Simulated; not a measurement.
# Fe2O3 (R-3c): from the first guess to the electronic structure

Task: find the zero-pressure cell of Fe2O3 (R-3c) and describe its electrons.

Program: an electronic-structure code. Level of theory: DFT PBE, scalar-relativistic, plane waves, PAW. These are calculated values, not measurements.

Spin polarisation is switched off on purpose; where the compound carries moments, volume, stiffness and gap are then not the real material's.

**Experimental background.**

“Strong shape dependence of the Morin transition in alpha-Fe2O3 single-crystalline nanostructures”, 2013, arxiv:1310.0813 quotes, for a bulk crystal of Fe2O3: lattice constant a 5.0351 Å.

From “The Relationship between the Structural Characteristics of α-Fe2O3 Catalysts and Their Lattice Oxygen Reactivity Regarding Hydrogen”, 2023, pmc:10304495, for a powder of Fe2O3: lattice constant c 13.7438 ± 0.0001 Å.

How close the calculation comes is told below.

**1. The structure to begin with**

Symmetry: R-3c, No. 167, trigonal system. The conventional cell has a = 5.038 Å, b = 5.038 Å, c = 13.772 Å, α = 90.00°, β = 90.00°, γ = 120.00°. Fe (site symmetry 3) has 6 O at 1.95 to 2.12 Å as nearest neighbours. Around O (site symmetry 2) lie 4 Fe at 1.95 to 2.12 Å.

Structure file:

```xyz
10
Lattice="2.5190 1.4543 4.5907 -2.5190 1.4543 4.5907 0.0000 -2.9087 4.5907" Properties=species:S:1:pos:R:3 pbc="T T T"
Fe    0.0000    0.0000    4.8932
Fe    0.0000    0.0000    1.9928
Fe    0.0000    0.0000    8.8788
Fe    0.0000    0.0000   11.7792
O    -0.9779    1.4543    8.0337
O    -0.7706   -1.5740    8.0337
O     1.7484    0.1197    8.0337
O     0.9779   -1.4543    5.7383
O     0.7706    1.5740    5.7383
O    -1.7484   -0.1197    5.7383
```

**2. Relaxing cell and atoms**

File input.yaml:

```yaml
crystal:
  lattice:
    - [2.519, 1.4543453281, 4.5906666667]
    - [-2.519, 1.4543453281, 4.5906666667]
    - [0.0, -2.9086906562, 4.5906666667]
  atoms:
    - { symbol: Fe, position: [0.3553, 0.3553, 0.3553] }
    - { symbol: Fe, position: [0.1447, 0.1447, 0.1447] }
    - { symbol: Fe, position: [0.6447, 0.6447, 0.6447] }
    - { symbol: Fe, position: [0.8553, 0.8553, 0.8553] }
    - { symbol: O, position: [0.5559, 0.9441, 0.25] }
    - { symbol: O, position: [0.25, 0.5559, 0.9441] }
    - { symbol: O, position: [0.9441, 0.25, 0.5559] }
    - { symbol: O, position: [0.4441, 0.0559, 0.75] }
    - { symbol: O, position: [0.75, 0.4441, 0.0559] }
    - { symbol: O, position: [0.0559, 0.75, 0.4441] }
basis:
  ecutwfc: 420
  ecutrho_ratio: 4
kpoints:
  mp_grid: { grid: [6, 6, 6] }
hamiltonian:
  xc: pbe
scf:
  occupations: { method: gaussian, width: 0.05 }
output:
  forces: true
  stress: true
  eigenvalues: true
relax:
  f_tol: 0.01
  max_steps: 60
  cell: { stress_tol: 0.04 }
```

On the command line:

```sh
$ dft run input.yaml --threads 1 --pin off --max-ram 2560MiB --backend cpu --events-out ev --progress --plain --runs-dir out
```

Output:

```text
Warning: RAYON_NUM_THREADS=1 ignored (pool sized by the plan → 1); use --threads N
Engine: dft, x86_64-unknown-linux-gnu
Pseudopotentials: kind: paw
Pseudopotential: Fe, paw, valence charge 16, recommended cutoff 420 eV (normal), Fe.paw
Pseudopotential: O, paw, valence charge 6, recommended cutoff 420 eV (normal), O.paw
Functional definition: PBE
  parameter kappa = 0.804
  parameter beta = 0.06672455060314922
  exchange = pbe_x(kappa = kappa, mu = beta*pi^2/3)
  correlation = pbe_c(beta = beta)
Crystal: 10 atoms, lattice volume = 100.907 Å³
Basis set: ecut = 420 eV, 1947 PW (Γ), exchange–correlation on 80×80×80 points (8 copies of the dense FFT grid, shifted against one another)
Bands: 60, of which v1, the nominal top of the filled ones, is band 50 counted from 1 (49 counted from 0)
Symmetry: 12 space group operations
Space group: R-3c (ITA 167), of the structure as read, at distance tolerance 4.7e-5 Å
k-points: 32 of 216
Non-local potential: Fe, projectors of the file, l = 0: 3, l = 1: 2, l = 2: 3, l = 3: 1
Non-local potential: O, projectors of the file, l = 0: 2, l = 1: 2, l = 2: 1
PAW form: soft (Blöchl's): semilocal exchange-correlation on the pseudo side does not see the compensation charge
PAW one-centre angular grid: Fe, 590 points (default); XC on 64 Gauss nodes
PAW one-centre angular grid: O, 110 points (default); XC on 64 Gauss nodes
Initial density: superposition of atomic densities (neutral atoms: chi_scale 0, normalization atom), corrected by the library's trained network
Initial wavefunctions: pseudopotential atomic-orbital guess
Functional: x = pbe(κ = 0.804, μ = 0.2195149727645171), c = pbe(β = 0.06672455060314922)
SCF iter   1: F=—  HF=-21321.413248 eV  |F-HF|=—  |Δ(HF+E_count)|=         —  Δρ=9.48e-3  dr2=1.93e-2  ethr=1.77e-3  ⟨swp⟩=6.8  Hψ=6511  notcnv=0
preconditioner: auto → LDOS  [metal: Δε(μ)=0.005 eV  Ē_g=7.139 eV  σ=0.050 eV  W_gap=0.06  n_scr=32 (ndim 8)  ℏωp=30.5 eV  f_vac=0.031  D(μ)=18.67/eV (n_scr^D=326)  β→1.0]
SCF iter   2: F=—  HF=-21321.440152 eV  |F-HF|=—  |Δ(HF+E_count)|=   2.69e-2  Δρ=1.98e-2  dr2=9.89e-2  ethr=1.93e-5  ⟨swp⟩=2.0  Hψ=4041  notcnv=0  defer=87
SCF iter   3: F=—  HF=-21321.410899 eV  |F-HF|=—  |Δ(HF+E_count)|=   2.93e-2  Δρ=1.32e-3  dr2=4.81e-4  ethr=1.93e-5  ⟨swp⟩=2.0  Hψ=3650  notcnv=0  defer=87
SCF iter   4: F=—  HF=-21321.410779 eV  |F-HF|=—  |Δ(HF+E_count)|=   1.20e-4  Δρ=2.96e-4  dr2=5.70e-5  ethr=4.81e-7  ⟨swp⟩=2.2  Hψ=2778  notcnv=0  defer=87
SCF iter   5: F=—  HF=-21321.410773 eV  |F-HF|=—  |Δ(HF+E_count)|=   5.54e-6  Δρ=7.44e-5  dr2=4.54e-6  ethr=5.70e-8  ⟨swp⟩=2.0  Hψ=2700  notcnv=0  defer=87
SCF iter   6: F=—  HF=-21321.410773 eV  |F-HF|=—  |Δ(HF+E_count)|=   4.00e-7  Δρ=4.77e-5  dr2=1.88e-6  ethr=4.54e-9  ⟨swp⟩=1.4  Hψ=2080  notcnv=0  defer=85
SCF iter   7: F=-21321.410773 eV  HF=-21321.410773 eV  |F-HF|=6.56e-8  |Δ(HF+E_count)|=   2.82e-7  Δρ=1.02e-5  dr2=8.86e-8  ethr=1.00e-10  ⟨swp⟩=6.4  Hψ=7910  notcnv=0
SCF 1 converged in 7 iterations: F = -21321.410773 eV  dr2 = 8.86e-8
relax step   1: F+E_penalty+E_count = -21321.41077312 eV  Δ(F+E_penalty+E_count) = +0.000e0 eV  max|allowed force component| = 5.352e-1 eV/Å  Δτ_max = 0.0000 Å  P = -27.197 GPa  Ω = 100.907 Å³  (7 SCF iters, dr2 threshold 1.00e-7 eV, accepted)
Crystal: 10 atoms, lattice volume = 93.444 Å³
Basis set: ecut = 420 eV, 1815 PW (Γ), exchange–correlation on 80×80×80 points (8 copies of the dense FFT grid, shifted against one another)
Initial density: handed on by an earlier stage of this run
Initial wavefunctions: those handed on with the density
iter 1 solved again at ethr=1.14e-4 eV; its pass at ethr=3.10e-3 eV (dr2=1.14e-1 eV) is discarded
SCF iter   1: F=—  HF=-21322.589304 eV  |F-HF|=—  |Δ(HF+E_count)|=         —  Δρ=2.28e-2  dr2=1.15e-1  ethr=1.14e-4  ⟨swp⟩=1.4  Hψ=8073  notcnv=0
preconditioner: auto → LDOS  [metal: Δε(μ)=0.006 eV  Ē_g=7.634 eV  σ=0.050 eV  W_gap=0.07  n_scr=32 (ndim 8)  ℏωp=31.7 eV  f_vac=0.024  D(μ)=17.17/eV (n_scr^D=296)  β→1.0]
SCF iter   2: F=—  HF=-21322.627023 eV  |F-HF|=—  |Δ(HF+E_count)|=   3.77e-2  Δρ=1.56e-2  dr2=6.80e-2  ethr=1.14e-4  ⟨swp⟩=2.0  Hψ=3328  notcnv=0
SCF iter   3: F=—  HF=-21322.609395 eV  |F-HF|=—  |Δ(HF+E_count)|=   1.76e-2  Δρ=8.65e-3  dr2=1.74e-2  ethr=6.80e-5  ⟨swp⟩=2.4  Hψ=3248  notcnv=0
SCF iter   4: F=—  HF=-21322.604703 eV  |F-HF|=—  |Δ(HF+E_count)|=   4.69e-3  Δρ=1.66e-3  dr2=7.91e-4  ethr=1.74e-5  ⟨swp⟩=1.0  Hψ=1929  notcnv=0
SCF iter   5: F=—  HF=-21322.604532 eV  |F-HF|=—  |Δ(HF+E_count)|=   1.72e-4  Δρ=2.97e-4  dr2=2.32e-5  ethr=7.91e-7  ⟨swp⟩=2.5  Hψ=3318  notcnv=0
SCF iter   6: F=-21322.604535 eV  HF=-21322.604535 eV  |F-HF|=3.44e-7  |Δ(HF+E_count)|=   3.00e-6  Δρ=3.42e-5  dr2=3.95e-7  ethr=1.00e-9  ⟨swp⟩=4.2  Hψ=9258  notcnv=0
SCF 2 converged in 6 iterations: F = -21322.604535 eV  dr2 = 3.95e-7
relax step   2: F+E_penalty+E_count = -21322.60453505 eV  Δ(F+E_penalty+E_count) = -1.194e0 eV  max|allowed force component| = 4.826e-1 eV/Å  Δτ_max = 0.0405 Å  P = -15.099 GPa  Ω = 93.444 Å³  energy of the carried Pulay correction = +3.645e-2 eV  (6 SCF iters, dr2 threshold 1.00e-6 eV, accepted)
Crystal: 10 atoms, lattice volume = 85.101 Å³
Basis set: ecut = 420 eV, 1659 PW (Γ), exchange–correlation on 80×80×80 points (8 copies of the dense FFT grid, shifted against one another)
iter 1 solved again at ethr=3.01e-4 eV; its pass at ethr=3.10e-3 eV (dr2=3.01e-1 eV) is discarded
SCF iter   1: F=—  HF=-21322.999322 eV  |F-HF|=—  |Δ(HF+E_count)|=         —  Δρ=3.88e-2  dr2=3.01e-1  ethr=3.01e-4  ⟨swp⟩=1.7  Hψ=9439  notcnv=0
preconditioner: auto → LDOS  [metal: Δε(μ)=0.013 eV  Ē_g=8.286 eV  σ=0.050 eV  W_gap=0.14  n_scr=34 (ndim 8)  ℏωp=33.2 eV  f_vac=0.021  D(μ)=13.76/eV (n_scr^D=216)  β→1.0]
SCF iter   2: F=—  HF=-21323.078778 eV  |F-HF|=—  |Δ(HF+E_count)|=   7.95e-2  Δρ=1.98e-2  dr2=1.33e-1  ethr=3.01e-4  ⟨swp⟩=3.0  Hψ=3594  notcnv=0
SCF iter   3: F=—  HF=-21323.034459 eV  |F-HF|=—  |Δ(HF+E_count)|=   4.43e-2  Δρ=9.70e-3  dr2=1.93e-2  ethr=1.33e-4  ⟨swp⟩=2.0  Hψ=3146  notcnv=0  defer=8
SCF iter   4: F=—  HF=-21323.028534 eV  |F-HF|=—  |Δ(HF+E_count)|=   5.92e-3  Δρ=1.20e-3  dr2=6.67e-4  ethr=1.93e-5  ⟨swp⟩=1.4  Hψ=2048  notcnv=0  defer=8
SCF iter   5: F=—  HF=-21323.028400 eV  |F-HF|=—  |Δ(HF+E_count)|=   1.34e-4  Δρ=3.45e-4  dr2=6.04e-5  ethr=6.67e-7  ⟨swp⟩=2.0  Hψ=3288  notcnv=0  defer=8
SCF iter   6: F=—  HF=-21323.028403 eV  |F-HF|=—  |Δ(HF+E_count)|=   2.89e-6  Δρ=1.03e-4  dr2=6.52e-6  ethr=6.04e-8  ⟨swp⟩=2.5  Hψ=2898  notcnv=0  defer=8
SCF iter   7: F=—  HF=-21323.028403 eV  |F-HF|=—  |Δ(HF+E_count)|=   1.01e-7  Δρ=6.50e-5  dr2=2.46e-6  ethr=1.00e-9  ⟨swp⟩=7.5  Hψ=9675  notcnv=0
SCF iter   8: F=-21323.028403 eV  HF=-21323.028403 eV  |F-HF|=4.14e-8  |Δ(HF+E_count)|=   5.37e-7  Δρ=1.18e-5  dr2=7.83e-8  ethr=1.00e-9  ⟨swp⟩=5.8  Hψ=7929  notcnv=0
SCF 3 converged in 8 iterations: F = -21323.028403 eV  dr2 = 7.83e-8
relax step   3: F+E_penalty+E_count = -21323.02840259 eV  Δ(F+E_penalty+E_count) = -4.239e-1 eV  max|allowed force component| = 1.084e-1 eV/Å  Δτ_max = 0.0689 Å  P = +6.231 GPa  Ω = 85.101 Å³  energy of the carried Pulay correction = +8.068e-2 eV  (8 SCF iters, dr2 threshold 1.00e-6 eV, accepted)
[... 12 lines left out ...]
relax step   4: F+E_penalty+E_count = -21323.04891157 eV  Δ(F+E_penalty+E_count) = -2.051e-2 eV  max|allowed force component| = 1.423e-1 eV/Å  Δτ_max = 0.0238 Å  P = +0.260 GPa  Ω = 86.761 Å³  energy of the carried Pulay correction = +7.156e-2 eV  (7 SCF iters, dr2 threshold 1.00e-6 eV, accepted)
[... 11 lines left out ...]
relax step   5: F+E_penalty+E_count = -21323.06077738 eV  Δ(F+E_penalty+E_count) = -1.187e-2 eV  max|allowed force component| = 3.163e-2 eV/Å  Δτ_max = 0.0187 Å  P = -0.249 GPa  Ω = 87.070 Å³  energy of the carried Pulay correction = +6.988e-2 eV  (7 SCF iters, dr2 threshold 1.00e-6 eV, accepted)
[... 9 lines left out ...]
relax step   6: F+E_penalty+E_count = -21323.06147314 eV  Δ(F+E_penalty+E_count) = -6.958e-4 eV  max|allowed force component| = 1.712e-2 eV/Å  Δτ_max = 0.0019 Å  P = -0.085 GPa  Ω = 87.007 Å³  energy of the carried Pulay correction = +7.023e-2 eV  (5 SCF iters, dr2 threshold 5.15e-7 eV, accepted)
[... 11 lines left out ...]
relax step   7: F+E_penalty+E_count = -21323.06188007 eV  Δ(F+E_penalty+E_count) = -4.069e-4 eV  max|allowed force component| = 3.165e-4 eV/Å  Δτ_max = 0.0023 Å  P = +0.012 GPa  Ω = 86.967 Å³  energy of the carried Pulay correction = +7.044e-2 eV  (7 SCF iters, dr2 threshold 1.33e-7 eV, accepted)
[... 14 lines left out ...]
relax step   8: F+E_penalty+E_count = -21323.02604349 eV  Δ(F+E_penalty+E_count) = +3.584e-2 eV  max|allowed force component| = 2.527e-3 eV/Å  Δτ_max = 0.0000 Å  P = -0.629 GPa  Ω = 86.967 Å³  stress off target by 6.54e-1 GPa  SCF on the basis re-selected at this cell (its energy is not comparable with the rows above)  (9 SCF iters)
[... 9 lines left out ...]
relax step   9: F+E_penalty+E_count = -21323.02764220 eV  Δ(F+E_penalty+E_count) = -1.599e-3 eV  max|allowed force component| = 3.390e-4 eV/Å  Δτ_max = 0.0006 Å  P = -0.004 GPa  Ω = 86.765 Å³  energy of the carried Pulay correction = +1.189e-3 eV  (4 SCF iters, dr2 threshold 1.00e-6 eV, accepted)
iter 1 solved again at ethr=3.26e-8 eV; its pass at ethr=3.10e-3 eV (dr2=3.26e-5 eV) is discarded
SCF iter   1: F=—  HF=-21323.026509 eV  |F-HF|=—  |Δ(HF+E_count)|=         —  Δρ=2.84e-5  dr2=2.66e-7  ethr=3.26e-8  ⟨swp⟩=4.1  Hψ=12436  notcnv=0
SCF iter   2: F=—  HF=-21323.026527 eV  |F-HF|=—  |Δ(HF+E_count)|=   1.86e-5  Δρ=1.80e-5  dr2=2.12e-7  ethr=2.66e-10  ⟨swp⟩=2.0  Hψ=3450  notcnv=0
SCF iter   3: F=—  HF=-21323.026527 eV  |F-HF|=—  |Δ(HF+E_count)|=   5.96e-8  Δρ=3.91e-6  dr2=8.45e-9  ethr=2.12e-10  ⟨swp⟩=2.0  Hψ=2820  notcnv=0
SCF iter   4: F=—  HF=-21323.026527 eV  |F-HF|=—  |Δ(HF+E_count)|=   1.27e-9  Δρ=3.81e-6  dr2=4.35e-9  ethr=8.45e-12  ⟨swp⟩=2.0  Hψ=3009  notcnv=0
SCF iter   5: F=—  HF=-21323.026527 eV  |F-HF|=—  |Δ(HF+E_count)|=   1.13e-9  Δρ=1.21e-6  dr2=6.91e-10  ethr=4.35e-12  ⟨swp⟩=2.6  Hψ=3057  notcnv=0
SCF iter   6: F=—  HF=-21323.026527 eV  |F-HF|=—  |Δ(HF+E_count)|=  6.55e-11  Δρ=3.92e-7  dr2=8.63e-11  ethr=1.00e-12  ⟨swp⟩=1.0  Hψ=1920  notcnv=0
SCF iter   7: F=-21323.026527 eV  HF=-21323.026527 eV  |F-HF|=1.09e-11  |Δ(HF+E_count)|=  1.46e-11  Δρ=1.29e-7  dr2=1.42e-11  ethr=1.00e-12  ⟨swp⟩=4.0  Hψ=6258  notcnv=0
SCF 10 converged in 7 iterations: F = -21323.026527 eV  dr2 = 1.42e-11
relax step  10: F+E_penalty+E_count = -21323.02652733 eV  Δ(F+E_penalty+E_count) = +1.115e-3 eV  max|allowed force component| = 5.827e-4 eV/Å  Δτ_max = 0.0000 Å  P = -0.019 GPa  Ω = 86.765 Å³  stress off target by 2.01e-2 GPa  SCF on the basis re-selected at this cell (its energy is not comparable with the rows above)  (7 SCF iters)
basis re-selected at this cell: Δ(F+E_penalty+E_count) = +1.115e-3 eV, ΔP = -0.015 GPa vs the last step (what re-selecting the basis moved, of the pressure what is left beyond the Pulay correction that the steps carried, after the strain that the cell walked since its last selection, with what the two solves' SCF thresholds leave and, on support functions, any second-order correction that the steps lacked; it is no measure of the basis error at this ecutwfc). This SCF's stress stands 2.01e-2 GPa from its target on what of the cell is left free (relax.cell.stress_tol is 4.00e-2 GPa) and its largest allowed force component is 5.83e-4 eV/Å (relax.f_tol is 1.00e-2 eV/Å): within both
SCF converged after 7 iterations
Free energy (F): -21323.026527 eV
Harris-Foulkes:  -21323.026527 eV  (|F-HF|=1.09e-11)
Internal energy: -21323.008243 eV  (E = F + TS)
E sigma→0 (E₀):  -21323.017385 eV
Entropy (-TS):   -0.018284 eV (-1.828 meV/atom)
Fermi energy:    13.799370 eV
--- Per-component energies (eV) ---
  E_band       = -1051.449771
  E_kinetic    = 2446.130695
  E_local      = -11492.072979  (includes V_loc(G=0)·N_el)
  E_nonlocal   = 1160.084727
  E_hartree    = 4694.582194
  E_xc         = -910.730017
  E_vxc        = -1168.118813  (∫ρ·V_xc dr)
  E_paw        = -6401.126127  (= ΣΔE_a)
  E_vpaw       = -1386.655907  (= ΣTr[D̂ρ^β])
  E_aug_tail   = 0.017726  (compensation charges beyond the density's cutoff)
  E_ewald      = -10819.894462
  E_smearing   = -0.018284  (= −TS)
  E_closure    = -0.000000  (closes the sum)
  Σ components = -21323.026527   (vs F -21323.026527, Δ=0.00e0)
--- Forces (eV/Å), atoms counted from 1 ---
  atom   1  Fe     0.00000000     0.00000000     0.00058271
  atom   2  Fe    -0.00000000    -0.00000000    -0.00058271
  atom   3  Fe    -0.00000000     0.00000000    -0.00058271
  atom   4  Fe     0.00000000     0.00000000     0.00058271
  atom   5  O      0.00043490    -0.00000000     0.00000000
  atom   6  O     -0.00021745     0.00037664     0.00000000
  atom   7  O     -0.00021745    -0.00037664    -0.00000000
  atom   8  O     -0.00043490     0.00000000    -0.00000000
  atom   9  O      0.00021745    -0.00037664    -0.00000000
  atom  10  O      0.00021745     0.00037664     0.00000000
  max |Σ_I F_I| component: 1.62e-17 eV/Å
--- Stress (GPa, compression-positive) ---
       -0.020137       0.000000      -0.000000
        0.000000      -0.020137      -0.000000
       -0.000000      -0.000000      -0.017207
  P = ⅓ Tr σ = -0.0192 GPa (-0.192 kbar)
--- Band table (eV; the first three rows and the last of 32) ---
  k-point 0: bands = ["-73.6005", "-73.5894", "-73.5866", "-73.5770", "-39.8435", "-39.8170", "-39.7346", "-39.7263", "-39.6640", "-39.6640", "-39.6523", "-39.6523", "-39.5900", "-39.5900", "-39.5876", "-39.5876", "-7.2817", "-5.4087", "-5.3254", "-5.3254", "-5.1534", "-5.1534", "5.4186", "6.6131", "6.6131", "6.6754", "6.7604", "6.7604", "7.7715", "7.7715", "7.8358", "7.9674", "7.9674", "8.5089", "9.2434", "9.9221", "9.9221", "10.7382", "10.9637", "10.9637", "12.1283", "12.6018", "12.6018", "12.8997", "12.8997", "12.9297", "12.9297", "13.1161", "13.8713", "14.0142", "14.0142", "14.1548", "14.8423", "14.8423", "14.9182", "14.9182", "16.5406", "16.5406", "16.7329", "16.7329"]
  k-point 1: bands = ["-73.5996", "-73.5892", "-73.5870", "-73.5779", "-39.8414", "-39.8182", "-39.7347", "-39.7276", "-39.6645", "-39.6619", "-39.6545", "-39.6477", "-39.5935", "-39.5909", "-39.5884", "-39.5863", "-7.1460", "-5.4339", "-5.3598", "-5.3337", "-5.2457", "-5.1849", "5.5733", "6.3327", "6.6206", "6.6443", "6.6795", "7.0867", "7.6422", "7.7700", "7.8387", "8.0297", "8.1919", "8.9572", "9.1369", "9.8678", "9.9056", "10.3722", "10.6205", "10.7537", "12.1878", "12.5096", "12.8015", "12.9289", "12.9728", "13.0001", "13.0510", "13.2171", "13.8366", "13.8752", "13.9626", "14.1588", "14.8413", "14.8576", "15.0375", "15.1356", "16.3662", "16.3895", "16.6162", "16.6360"]
  k-point 2: bands = ["-73.5971", "-73.5906", "-73.5858", "-73.5801", "-39.8357", "-39.8221", "-39.7346", "-39.7307", "-39.6650", "-39.6599", "-39.6535", "-39.6383", "-39.6053", "-39.5956", "-39.5853", "-39.5840", "-6.7702", "-5.7302", "-5.3746", "-5.3533", "-5.3340", "-5.2566", "5.8283", "6.2837", "6.3905", "6.7584", "6.8413", "7.2350", "7.6262", "7.8515", "7.9087", "8.2686", "8.4744", "8.8268", "9.2286", "9.4263", "9.6862", "9.9668", "10.3740", "10.5126", "12.2343", "12.3531", "13.0438", "13.1138", "13.1316", "13.1807", "13.3490", "13.4419", "13.6269", "13.7157", "13.7867", "14.0282", "15.0719", "15.0753", "15.2427", "15.5438", "15.9139", "15.9867", "16.3146", "16.3970"]
  k-point 31: bands = ["-73.5962", "-73.5962", "-73.5806", "-73.5806", "-39.8243", "-39.8243", "-39.7365", "-39.7365", "-39.6595", "-39.6595", "-39.6595", "-39.6595", "-39.5875", "-39.5875", "-39.5875", "-39.5875", "-6.4417", "-6.4417", "-5.2416", "-5.2416", "-5.2416", "-5.2416", "6.7935", "6.7935", "6.8369", "6.8369", "6.8369", "6.8369", "7.7010", "7.7010", "7.8243", "7.8243", "7.8243", "7.8243", "9.4914", "9.4914", "10.0760", "10.0760", "10.0760", "10.0760", "12.8535", "12.8535", "12.8535", "12.8535", "13.2434", "13.2434", "13.4605", "13.4605", "13.5862", "13.5862", "13.5862", "13.5862", "15.3716", "15.3716", "15.3716", "15.3716", "16.0297", "16.0297", "16.0297", "16.0297"]
--- Relaxed structure (8 steps of the walk, 8 accepted, 2 SCFs on fresh bases) ---
  F+E_penalty+E_count = -21323.02652733 eV   max|allowed force component| = 5.827e-4 eV/Å   (the final SCF, on the basis selected at the relaxed cell)
  cell:  # Å, volume = 86.7650 Å³
    - [2.364582417336948, 1.3651922951705426, 4.479662122484501]
    - [-2.364582417336948, 1.3651922951705426, 4.479662122484501]
    - [-9.279149636446481e-34, -2.730384590341085, 4.479662122484501]
  atoms:
    - { symbol: Fe, position: [0.34664712874475945, 0.34664712874475945, 0.34664712874475945] }
    - { symbol: Fe, position: [0.15335287125524044, 0.15335287125524044, 0.15335287125524044] }
    - { symbol: Fe, position: [0.6533528712552406, 0.6533528712552407, 0.6533528712552406] }
    - { symbol: Fe, position: [0.8466471287447592, 0.8466471287447592, 0.8466471287447592] }
    - { symbol: O, position: [0.5654375157525529, 0.9345624842474471, 0.25] }
    - { symbol: O, position: [0.25, 0.5654375157525527, 0.9345624842474471] }
    - { symbol: O, position: [0.9345624842474471, 0.25000000000000006, 0.5654375157525527] }
    - { symbol: O, position: [0.43456248424744703, 0.06543751575255286, 0.7499999999999998] }
    - { symbol: O, position: [0.7499999999999999, 0.43456248424744703, 0.06543751575255286] }
    - { symbol: O, position: [0.06543751575255274, 0.7499999999999998, 0.43456248424744703] }
```

It took 2.2 min on 1 thread of Intel Xeon Platinum 8259CL at 2.50GHz (Skylake/Cascade Lake), shared host; peak memory 0.51 GiB.

Step by step:

```tsv
step	energy from step 1 (meV/atom)	largest force component (eV/Å)	pressure (GPa)	volume (Å³/atom)
1	0.0	0.535	-27.20	10.091
2	-119.4	0.483	-15.10	9.344
3	-161.8	0.108	6.23	8.510
4	-163.8	0.142	0.26	8.676
5	-165.0	0.032	-0.25	8.707
6	-165.1	0.017	-0.09	8.701
7	-165.1	0.000	0.01	8.697
8	-161.5	0.003	-0.63	8.697
9	-161.7	0.000	0.00	8.677
10	-161.6	0.001	-0.02	8.677
```

Step 1 is the start. Step 8 repeats a cell on a basis chosen anew, so the energy can jump there without a move. Step 10 repeats the geometry before it on a plane-wave basis chosen anew for the final cell, which shifts the energy by +0.1 meV/atom. The run keeps the 12 symmetry operations that it found, so it can't reach a distortion that breaks them.

Result: volume 8.677 Å³/atom, pressure -0.02 GPa, no gap.

(Part 1 of 2 ends here.)
